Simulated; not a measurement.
# H5AuC3NCl: field gradients as cell or settings change

More tests of how the quadrupolar parameters of H5AuC3NCl respond to changes of cell, atoms or settings. The cell is a measured structure from the Crystallography Open Database (COD). Its positions were relaxed in an earlier run. Planned: z stretched by +1 %; z stretched by +4 %; atom 2 (H) moved by 0.10 Å.

Method: DFT, PBE, plane-wave PAW, default files, scalar-relativistic.

**1. The system as given**

Symmetry: P2_1, No. 4, monoclinic system. Conventional cell: a = 4.474 Å, b = 6.326 Å, c = 10.096 Å, α = 90.00°, β = 96.17°, γ = 90.00°. Around H (site symmetry 1) lie 1 C at 1.10 Å. C (site symmetry 1) has 1 N at 1.16 Å as nearest neighbours. C (site symmetry 1) is surrounded by 2 H at 1.10 Å. C (site symmetry 1) has 3 H at 1.10 Å as nearest neighbours. Only part of the 11 independent sites is listed.

Structure file:

```
CELL_PARAMETERS angstrom
4.47420 0.00000 0.00000
0.00000 6.32590 0.00000
-1.08455 0.00000 10.03728
ATOMIC_POSITIONS crystal
H 0.74704 0.10304 0.69545
H 0.25296 0.60304 0.30455
H 0.74593 0.38520 0.69509
H 0.25407 0.88520 0.30491
H 0.49591 0.24279 0.47854
H 0.50409 0.74279 0.52146
H 0.23231 0.38384 0.56447
H 0.76769 0.88384 0.43553
H 0.23313 0.10180 0.56502
H 0.76687 0.60180 0.43498
C 0.33428 0.24388 0.90599
C 0.66572 0.74388 0.09401
C 0.60172 0.24385 0.69145
C 0.39828 0.74385 0.30855
C 0.37532 0.24301 0.56743
C 0.62468 0.74301 0.43257
Au 0.13657 0.24377 0.06521
Au 0.86343 0.74377 0.93479
N 0.45675 0.24392 0.80998
N 0.54325 0.74392 0.19002
Cl 0.91547 0.24359 0.25873
Cl 0.08453 0.74359 0.74127
```

The earlier run gave: gap on the mesh 3.63 eV, largest force 0.010 eV/Å, pressure 1.2 GPa.

The printed gradients, by site:

```tsv
site	atoms	first shell	V_zz (10²¹ V/m²)	η	C_Q (MHz)
H1	1, 2, 3, 4	1 C at 1.10 Å; also 1 N at 2.03 Å	2.51	0.07	0.174 (²H)
H5	5, 6	1 C at 1.10 Å	2.74	0.02	0.189 (²H)
H7	7, 8, 9, 10	1 C at 1.10 Å	2.74	0.02	0.190 (²H)
C11	11, 12	1 N at 1.16 Å, 1 Au at 1.92 Å, angle 179°	-4.41	0.04	–
C13	13, 14	2 H at 1.10 Å, 1 N at 1.42 Å, 1 C at 1.52 Å	4.40	0.17	–
C15	15, 16	3 H at 1.10 Å, 1 C at 1.52 Å	1.28	0.04	–
Au	17, 18	1 C at 1.92 Å, 1 Cl at 2.28 Å, angle 178°; also 1 N at 3.08 Å	-50.5	0.02	-668 (¹⁹⁷Au)
N	19, 20	2 C at 1.16–1.42 Å, angle 179°; also 2 H at 2.03 Å, 1 C at 2.44 Å, 1 Au at 3.08 Å	1.34	0.15	0.662 (¹⁴N)
Cl	21, 22	1 Au at 2.28 Å	17.35	0.03	-34.0 (³⁵Cl)
```

C_Q = eQV_zz/h, which is 24.18 MHz for Q = 1 b and V_zz = 10²¹ V/m²; η = (V_xx − V_yy)/V_zz. Quadrupole moments are those of Pyykkö's year-2017 table. A dash under C_Q marks elements without a common quadrupolar isotope.

**2. Z stretched by +1 %**

input.yaml reads:

```yaml
crystal:
  lattice:
    - [4.4742, 0.0, 0.0]
    - [0.0, 6.3259, 0.0]
    - [-1.0845482195, 0.0, 10.1376489688]
  atoms:
    - { symbol: H, position: [0.7470382151, 0.1030435674, 0.6954535913] }
    - { symbol: H, position: [0.2529617849, 0.6030435674, 0.3045464087] }
    - { symbol: H, position: [0.7459342213, 0.3851987047, 0.695092574] }
    - { symbol: H, position: [0.2540657787, 0.8851987047, 0.304907426] }
    - { symbol: H, position: [0.4959142, 0.2427881552, 0.4785411037] }
    - { symbol: H, position: [0.5040858, 0.7427881552, 0.5214588963] }
    - { symbol: H, position: [0.2323064218, 0.3838444589, 0.5644690845] }
    - { symbol: H, position: [0.7676935782, 0.8838444589, 0.4355309155] }
    - { symbol: H, position: [0.2331344722, 0.101802754, 0.5650176362] }
    - { symbol: H, position: [0.7668655278, 0.601802754, 0.4349823638] }
    - { symbol: C, position: [0.3342835569, 0.243884393, 0.9059870587] }
    - { symbol: C, position: [0.6657164431, 0.743884393, 0.0940129413] }
    - { symbol: C, position: [0.6017164656, 0.2438499395, 0.6914532707] }
    - { symbol: C, position: [0.3982835344, 0.7438499395, 0.3085467293] }
    - { symbol: C, position: [0.3753169576, 0.2430137034, 0.5674334588] }
    - { symbol: C, position: [0.6246830424, 0.7430137034, 0.4325665412] }
    - { symbol: Au, position: [0.1365679911, 0.2437690785, 0.065211345] }
    - { symbol: Au, position: [0.8634320089, 0.7437690785, 0.934788655] }
    - { symbol: "N", position: [0.4567514402, 0.2439198428, 0.8099776487] }
    - { symbol: "N", position: [0.5432485598, 0.7439198428, 0.1900223513] }
    - { symbol: Cl, position: [0.9154691641, 0.2435854025, 0.25873219] }
    - { symbol: Cl, position: [0.0845308359, 0.7435854025, 0.74126781] }
kpoints:
  mp_grid: { grid: [6, 5, 3] }
scf:
  occupations: { method: fermi_dirac, width: 0.02 }
hamiltonian:
  xc: pbe
  pseudopotentials: { kind: paw }
output:
  forces: true
  stress: true
  populations: true
  efg:
    quadrupole_moments_barn: { H: 0.00285783, Au: 0.547, "N": 0.02044, Cl: -0.08112 }
    contact_densities: true
```

Started as:

```bash
$ dft run input.yaml --threads 1 --pin off --max-ram 3072MiB --backend cpu --events-out ev --progress --plain --runs-dir out
```

Log:

```text
Warning: RAYON_NUM_THREADS=1 ignored (pool sized by the plan → 1); use --threads N
Au: output.efg is read without spin–orbit coupling, which moves field gradients at and beside such atoms by some per cent and up to a factor of two; PAW files take it under magnetization.noncollinear and magnetization.spin_orbit
Engine: dft, x86_64-unknown-linux-gnu
Pseudopotentials: kind: paw
Pseudopotential: H, paw, valence charge 1, recommended cutoff 420 eV (normal), H.paw
Pseudopotential: C, paw, valence charge 4, recommended cutoff 420 eV (normal), C.paw
Pseudopotential: Au, paw, valence charge 19, recommended cutoff 420 eV (normal), Au.paw
Pseudopotential: N, paw, valence charge 5, recommended cutoff 420 eV (normal), N.paw
Pseudopotential: Cl, paw, valence charge 7, recommended cutoff 420 eV (normal), Cl.paw
Functional definition: PBE
  parameter kappa = 0.804
  parameter beta = 0.06672455060314922
  exchange = pbe_x(kappa = kappa, mu = beta*pi^2/3)
  correlation = pbe_c(beta = beta)
Crystal: 22 atoms, lattice volume = 286.929 Å³
Basis set: ecut = 420 eV, 5599 PW (Γ), exchange–correlation on 60×90×144 points (8 copies of the dense FFT grid, shifted against one another)
Bands: 70, of which v1, the nominal top of the filled ones, is band 48 counted from 1 (47 counted from 0)
Symmetry: 2 space group operations
Space group: P21 (ITA 4), of the structure as read, at distance tolerance 6.6e-5 Å
k-points: 30 of 90 (time reversal used)
Non-local potential: H, projectors of the file, l = 0: 2, l = 1: 1
Non-local potential: C, projectors of the file, l = 0: 2, l = 1: 2, l = 2: 1
Non-local potential: Au, projectors of the file, l = 0: 3, l = 1: 2, l = 2: 2, l = 3: 1
Non-local potential: N, projectors of the file, l = 0: 2, l = 1: 2, l = 2: 1
Non-local potential: Cl, projectors of the file, l = 0: 2, l = 1: 2, l = 2: 2
PAW form: soft (Blöchl's): semilocal exchange-correlation on the pseudo side does not see the compensation charge
PAW one-centre angular grid: H, 110 points (default); XC on 64 Gauss nodes
PAW one-centre angular grid: C, 110 points (default); XC on 64 Gauss nodes
PAW one-centre angular grid: Au, 590 points (default); XC on 64 Gauss nodes
PAW one-centre angular grid: N, 110 points (default); XC on 64 Gauss nodes
PAW one-centre angular grid: Cl, 110 points (default); XC on 64 Gauss nodes
Initial density: superposition of atomic densities (neutral atoms: chi_scale 0, normalization atom), corrected by the library's trained network
Initial wavefunctions: pseudopotential atomic-orbital guess
Functional: x = pbe(κ = 0.804, μ = 0.2195149727645171), c = pbe(β = 0.06672455060314922)
SCF iter   1: F=—  HF=-30892.197475 eV  |F-HF|=—  |Δ(HF+E_count)|=         —  Δρ=5.83e-3  dr2=2.40e-1  ethr=1.77e-3  ⟨swp⟩=6.0  Hψ=8966  notcnv=0  defer=87
preconditioner: auto → Resta (q_TF=auto, 2.273 Å⁻¹)  ε∞=3.3  [insulator: Δε(μ)=3.393 eV  Ē_g=12.898 eV  σ=0.020 eV  W_gap=1.00  n_scr=58 (ndim 8)  ℏωp=19.6 eV  f_vac=0.090  D(μ)=0.00/eV (n_scr^D=0)  ε∞_Penn≈3.3]
SCF iter   2: F=—  HF=-30892.145795 eV  |F-HF|=—  |Δ(HF+E_count)|=   5.17e-2  Δρ=2.68e-3  dr2=3.09e-2  ethr=2.50e-4  ⟨swp⟩=2.2  Hψ=3491  notcnv=0  defer=487
SCF iter   3: F=—  HF=-30892.139382 eV  |F-HF|=—  |Δ(HF+E_count)|=   6.41e-3  Δρ=1.10e-3  dr2=8.85e-3  ethr=3.22e-5  ⟨swp⟩=2.9  Hψ=3046  notcnv=0  defer=487
SCF iter   4: F=—  HF=-30892.137318 eV  |F-HF|=—  |Δ(HF+E_count)|=   2.06e-3  Δρ=4.52e-4  dr2=8.12e-4  ethr=9.22e-6  ⟨swp⟩=2.3  Hψ=2726  notcnv=0  defer=487
SCF iter   5: F=—  HF=-30892.137327 eV  |F-HF|=—  |Δ(HF+E_count)|=   9.60e-6  Δρ=3.57e-4  dr2=4.18e-4  ethr=8.46e-7  ⟨swp⟩=2.0  Hψ=2809  notcnv=0  defer=487
SCF iter   6: F=—  HF=-30892.137271 eV  |F-HF|=—  |Δ(HF+E_count)|=   5.61e-5  Δρ=9.53e-5  dr2=2.82e-5  ethr=4.36e-7  ⟨swp⟩=2.0  Hψ=2659  notcnv=0  defer=487
SCF iter   7: F=—  HF=-30892.137303 eV  |F-HF|=—  |Δ(HF+E_count)|=   3.17e-5  Δρ=1.97e-5  dr2=1.20e-6  ethr=2.94e-8  ⟨swp⟩=2.7  Hψ=3251  notcnv=0  defer=487
SCF iter   8: F=—  HF=-30892.137304 eV  |F-HF|=—  |Δ(HF+E_count)|=   1.48e-6  Δρ=5.52e-6  dr2=1.17e-7  ethr=1.25e-9  ⟨swp⟩=2.0  Hψ=2675  notcnv=0  defer=487
SCF iter   9: F=-30892.137304 eV  HF=-30892.137304 eV  |F-HF|=5.93e-9  |Δ(HF+E_count)|=   1.32e-7  Δρ=1.58e-6  dr2=9.87e-9  ethr=1.04e-10  ⟨swp⟩=12.6  Hψ=11410  notcnv=0
SCF 1 converged in 9 iterations: F = -30892.137304 eV  dr2 = 9.87e-9
SCF converged after 9 iterations
Free energy (F): -30892.137304 eV
Harris-Foulkes:  -30892.137304 eV  (|F-HF|=5.93e-9)
Internal energy: -30892.137304 eV  (E = F + TS)
E sigma→0 (E₀):  -30892.137304 eV
Fermi energy:    3.487444 eV
--- Per-component energies (eV) ---
  E_band       = -1352.170305
  E_kinetic    = 2461.850563
  E_local      = -11003.751258  (includes V_loc(G=0)·N_el)
  E_nonlocal   = 477.701343
  E_hartree    = 4461.165745
  E_xc         = -1159.308081
  E_vxc        = -1406.735995  (∫ρ·V_xc dr)
  E_paw        = -21588.474913  (= ΣΔE_a)
  E_vpaw       = -803.552655  (= ΣTr[D̂ρ^β])
  E_aug_tail   = -0.010549  (compensation charges beyond the density's cutoff)
  E_ewald      = -4541.310156
  E_smearing   = -0.000000  (= −TS)
  E_closure    = 0.000000  (closes the sum)
  Σ components = -30892.137304   (vs F -30892.137304, Δ=0.00e0)
--- Forces (eV/Å), atoms counted from 1 ---
  atom   1  H     -0.01582474     0.00240744     0.01187194
  atom   2  H      0.01582474     0.00240744    -0.01187194
  atom   3  H     -0.01557057    -0.00252844     0.01113538
  atom   4  H      0.01557057    -0.00252844    -0.01113538
  atom   5  H     -0.08174502     0.00057609     0.22972038
  atom   6  H      0.08174502     0.00057609    -0.22972038
  atom   7  H     -0.00049995    -0.00075267     0.00413554
  atom   8  H      0.00049995    -0.00075267    -0.00413554
  atom   9  H      0.00026935     0.00104997     0.00365020
  atom  10  H     -0.00026935     0.00104997    -0.00365020
  atom  11  C      0.35047675    -0.00017192    -0.51528161
  atom  12  C     -0.35047675    -0.00017192     0.51528161
  atom  13  C     -0.17838860    -0.00201298    -0.00704805
  atom  14  C      0.17838860    -0.00201298     0.00704805
  atom  15  C      0.15596662     0.00192646     0.07180854
  atom  16  C     -0.15596662     0.00192646    -0.07180854
  atom  17  Au     0.04362518     0.00012999    -0.05515085
  atom  18  Au    -0.04362518     0.00012999     0.05515085
  atom  19  N     -0.37365860    -0.00135593     0.42843891
  atom  20  N      0.37365860    -0.00135593    -0.42843891
  atom  21  Cl     0.11640340     0.00073172    -0.18037446
  atom  22  Cl    -0.11640340     0.00073172     0.18037446
  max |Σ_I F_I| component: 5.42e-7 eV/Å
--- Stress (GPa, compression-positive) ---
        0.137191       0.000000       1.405648
        0.000000       1.106046       0.000000
        1.405647       0.000000      -1.703306
  P = ⅓ Tr σ = -0.1534 GPa (-1.534 kbar)
--- PAW observables at the nuclei: V_zz in 10²¹ V/m², potentials from the cell's mean, atoms counted from 1 ---
  atom   1  H  V_zz =    +2.512233   η = 0.0727   by run symmetry: allowed   C_q = +0.1736 MHz
            electrostatic potential = -37.792312 V   contact ρ = 3.228991 e/Å³
  atom   2  H  V_zz =    +2.512233   η = 0.0727   by run symmetry: allowed   C_q = +0.1736 MHz
            electrostatic potential = -37.792312 V   contact ρ = 3.228991 e/Å³
  atom   3  H  V_zz =    +2.511921   η = 0.0728   by run symmetry: allowed   C_q = +0.1736 MHz
            electrostatic potential = -37.792422 V   contact ρ = 3.228817 e/Å³
  atom   4  H  V_zz =    +2.511921   η = 0.0728   by run symmetry: allowed   C_q = +0.1736 MHz
            electrostatic potential = -37.792422 V   contact ρ = 3.228817 e/Å³
  atom   5  H  V_zz =    +2.627950   η = 0.0246   by run symmetry: allowed   C_q = +0.1816 MHz
            electrostatic potential = -38.300369 V   contact ρ = 3.225538 e/Å³
  atom   6  H  V_zz =    +2.627950   η = 0.0246   by run symmetry: allowed   C_q = +0.1816 MHz
            electrostatic potential = -38.300369 V   contact ρ = 3.225538 e/Å³
  atom   7  H  V_zz =    +2.747060   η = 0.0222   by run symmetry: allowed   C_q = +0.1898 MHz
            electrostatic potential = -38.459741 V   contact ρ = 3.277654 e/Å³
  atom   8  H  V_zz =    +2.747060   η = 0.0222   by run symmetry: allowed   C_q = +0.1898 MHz
            electrostatic potential = -38.459741 V   contact ρ = 3.277654 e/Å³
  atom   9  H  V_zz =    +2.746046   η = 0.0222   by run symmetry: allowed   C_q = +0.1898 MHz
            electrostatic potential = -38.459082 V   contact ρ = 3.277339 e/Å³
  atom  10  H  V_zz =    +2.746046   η = 0.0222   by run symmetry: allowed   C_q = +0.1898 MHz
            electrostatic potential = -38.459082 V   contact ρ = 3.277339 e/Å³
  atom  11  C  V_zz =    -4.363433   η = 0.0477   by run symmetry: allowed
            electrostatic potential = -408.573462 V   contact ρ = 870.386379 e/Å³
  atom  12  C  V_zz =    -4.363433   η = 0.0477   by run symmetry: allowed
            electrostatic potential = -408.573462 V   contact ρ = 870.386379 e/Å³
  atom  13  C  V_zz =    +4.511119   η = 0.1893   by run symmetry: allowed
            electrostatic potential = -408.668387 V   contact ρ = 866.285025 e/Å³
  atom  14  C  V_zz =    +4.511119   η = 0.1893   by run symmetry: allowed
            electrostatic potential = -408.668387 V   contact ρ = 866.285025 e/Å³
  atom  15  C  V_zz =    +1.350865   η = 0.1012   by run symmetry: allowed
            electrostatic potential = -410.421840 V   contact ρ = 866.317848 e/Å³
  atom  16  C  V_zz =    +1.350865   η = 0.1012   by run symmetry: allowed
            electrostatic potential = -410.421840 V   contact ρ = 866.317848 e/Å³
  atom  17  Au V_zz =   -47.763786   η = 0.0196   by run symmetry: allowed   C_q = -631.7430 MHz
            electrostatic potential = -16442.101392 V   contact ρ = 13078732.791152 e/Å³
  atom  18  Au V_zz =   -47.763786   η = 0.0196   by run symmetry: allowed   C_q = -631.7430 MHz
            electrostatic potential = -16442.101392 V   contact ρ = 13078732.791152 e/Å³
  atom  19  N  V_zz =    +1.446657   η = 0.1358   by run symmetry: allowed   C_q = +0.7150 MHz
            electrostatic potential = -507.509441 V   contact ρ = 1413.174112 e/Å³
  atom  20  N  V_zz =    +1.446657   η = 0.1358   by run symmetry: allowed   C_q = +0.7150 MHz
            electrostatic potential = -507.509441 V   contact ρ = 1413.174112 e/Å³
  atom  21  Cl V_zz =   +17.728725   η = 0.0290   by run symmetry: allowed   C_q = -34.7744 MHz
            electrostatic potential = -1772.527726 V   contact ρ = 24095.212004 e/Å³
  atom  22  Cl V_zz =   +17.728725   η = 0.0290   by run symmetry: allowed   C_q = -34.7744 MHz
            electrostatic potential = -1772.527726 V   contact ρ = 24095.212004 e/Å³
--- Band table (eV; the first three rows and the last of 30) ---
  k-point 0: bands = ["-101.9940", "-101.9939", "-53.8753", "-53.8751", "-53.2380", "-53.2336", "-53.2145", "-53.2137", "-16.8502", "-16.8398", "-12.4462", "-12.3767", "-11.8036", "-11.7807", "-9.3744", "-9.1631", "-5.9998", "-5.9750", "-4.9299", "-4.8914", "-4.7342", "-4.5413", "-3.4688", "-3.3678", "-2.5268", "-2.1650", "-2.0279", "-1.9470", "-1.9050", "-1.7783", "-1.3854", "-1.1509", "-0.9242", "-0.8890", "-0.5559", "-0.4966", "-0.4717", "-0.4101", "-0.2438", "-0.0608", "-0.0584", "0.1773", "0.1985", "1.0198", "1.0829", "1.1747", "1.2115", "1.4928", "5.2884", "5.8372", "5.8811", "6.7636", "6.8198", "7.3785", "8.5273", "8.5815", "8.6067", "8.7724", "9.5485", "9.5704", "9.8064", "9.8507", "10.5008", "10.5097", "10.8431", "11.1930", "11.4048", "11.8194", "12.1853", "12.7274"]
  k-point 1: bands = ["-101.9940", "-101.9939", "-53.8753", "-53.8751", "-53.2380", "-53.2336", "-53.2145", "-53.2137", "-16.8493", "-16.8408", "-12.4615", "-12.3685", "-11.8057", "-11.7648", "-9.3849", "-9.1705", "-6.0093", "-5.9246", "-4.9486", "-4.8805", "-4.7378", "-4.5375", "-3.4858", "-3.3970", "-2.5031", "-2.1981", "-2.0777", "-1.8999", "-1.8663", "-1.7674", "-1.3427", "-1.2212", "-0.9390", "-0.8081", "-0.6536", "-0.5576", "-0.4339", "-0.3913", "-0.2369", "-0.0594", "-0.0591", "0.1786", "0.1973", "1.0023", "1.0804", "1.2208", "1.2450", "1.4956", "5.2895", "5.9291", "5.9731", "6.7106", "6.7462", "7.1384", "8.3597", "8.6023", "8.7698", "8.8332", "9.1378", "9.5152", "9.9265", "10.3358", "10.6051", "10.6283", "10.7932", "11.0390", "11.6588", "12.0357", "12.1634", "12.5211"]
  k-point 2: bands = ["-101.9940", "-101.9939", "-53.8753", "-53.8751", "-53.2376", "-53.2340", "-53.2144", "-53.2137", "-16.8490", "-16.8406", "-12.4359", "-12.3792", "-11.8074", "-11.7892", "-9.3559", "-9.1851", "-5.9986", "-5.9783", "-4.9283", "-4.9020", "-4.6866", "-4.5349", "-3.4558", "-3.3757", "-2.5365", "-2.2868", "-2.0022", "-1.9448", "-1.8511", "-1.8124", "-1.3402", "-1.1758", "-0.9410", "-0.9064", "-0.6251", "-0.5747", "-0.3841", "-0.3327", "-0.1835", "-0.1289", "0.0301", "0.1708", "0.2494", "0.9768", "1.0501", "1.1655", "1.2579", "1.4035", "5.4005", "5.8516", "5.9389", "6.5766", "7.0129", "7.4274", "8.2925", "8.5858", "8.7365", "8.9326", "9.5749", "9.5759", "9.7606", "10.0238", "10.2640", "10.7553", "10.7875", "11.0364", "11.4959", "11.6588", "11.8295", "12.3005"]
  k-point 29: bands = ["-101.9940", "-101.9939", "-53.8753", "-53.8752", "-53.2365", "-53.2352", "-53.2143", "-53.2140", "-16.8229", "-16.8210", "-12.3866", "-12.3667", "-11.7704", "-11.7673", "-9.3244", "-9.2813", "-6.1461", "-6.1230", "-5.0807", "-5.0618", "-4.4921", "-4.4510", "-3.5968", "-3.5897", "-2.4530", "-2.4022", "-1.9506", "-1.9185", "-1.6106", "-1.4987", "-1.4509", "-1.2905", "-0.9370", "-0.8983", "-0.6939", "-0.6562", "-0.5567", "-0.3661", "-0.2535", "-0.2324", "0.2243", "0.2790", "0.6360", "0.8240", "0.9977", "1.0433", "1.1968", "1.3911", "5.3408", "5.5185", "6.4671", "6.5336", "7.3309", "7.4441", "8.6514", "8.8586", "8.9833", "9.1123", "9.3359", "9.5089", "10.0962", "10.2574", "10.3115", "10.3669", "10.7030", "10.9079", "11.1878", "11.2534", "11.6586", "11.8035"]
--- Löwdin populations: 22 sites ---
  site symbol       q [e]
     0      H      0.7803
     1      H      0.7803
     2      H      0.7803
     3      H      0.7803
     4      H      0.7985
     5      H      0.7985
     6      H      0.8089
     7      H      0.8089
     8      H      0.8089
     9      H      0.8089
    10      C      4.0407
    11      C      4.0407
    12      C      4.1634
    13      C      4.1634
    14      C      4.4409
    15      C      4.4409
    16     Au     18.5384
    17     Au     18.5384
    18      N      4.9476
    19      N      4.9476
    20     Cl      7.5061
    21     Cl      7.5061
  spilling = 0.008042 (of n_electrons = 96.000000)
```

Run time: 57 s. Hardware: 1 thread of an x86-64 CPU, shared host; peak memory 0.82 GiB.

State: gap on the mesh 3.60 eV, largest force 0.623 eV/Å, pressure -0.2 GPa.

Beside the values of step 1 (V_zz in 10²¹ V/m²):

```csv
site,atoms,"V_zz, PBE relaxed","V_zz, changed cell","η, PBE relaxed","η, changed cell"
H1,"1, 2, 3, …",2.51,2.51,0.07,0.07
H5,"5, 6",2.74,2.63,0.02,0.02
H7,"7, 8, 9, …",2.74,2.75,0.02,0.02
C11,"11, 12",-4.41,-4.36,0.04,0.05
C13,"13, 14",4.40,4.51,0.17,0.19
C15,"15, 16",1.28,1.35,0.04,0.10
Au,"17, 18",-50.5,-47.8,0.02,0.02
N,"19, 20",1.34,1.45,0.15,0.14
Cl,"21, 22",17.35,17.73,0.03,0.03
```

The sizes of the gradients above 0.15 moved by 2.5 % in the median, 8 % at the site that moves most (small gradients counted from 0.15; N, 1.34 to 1.45).

Fractional positions are held here; bonds stretch or shrink with the cell.

(Continued in part 2 of 3.)
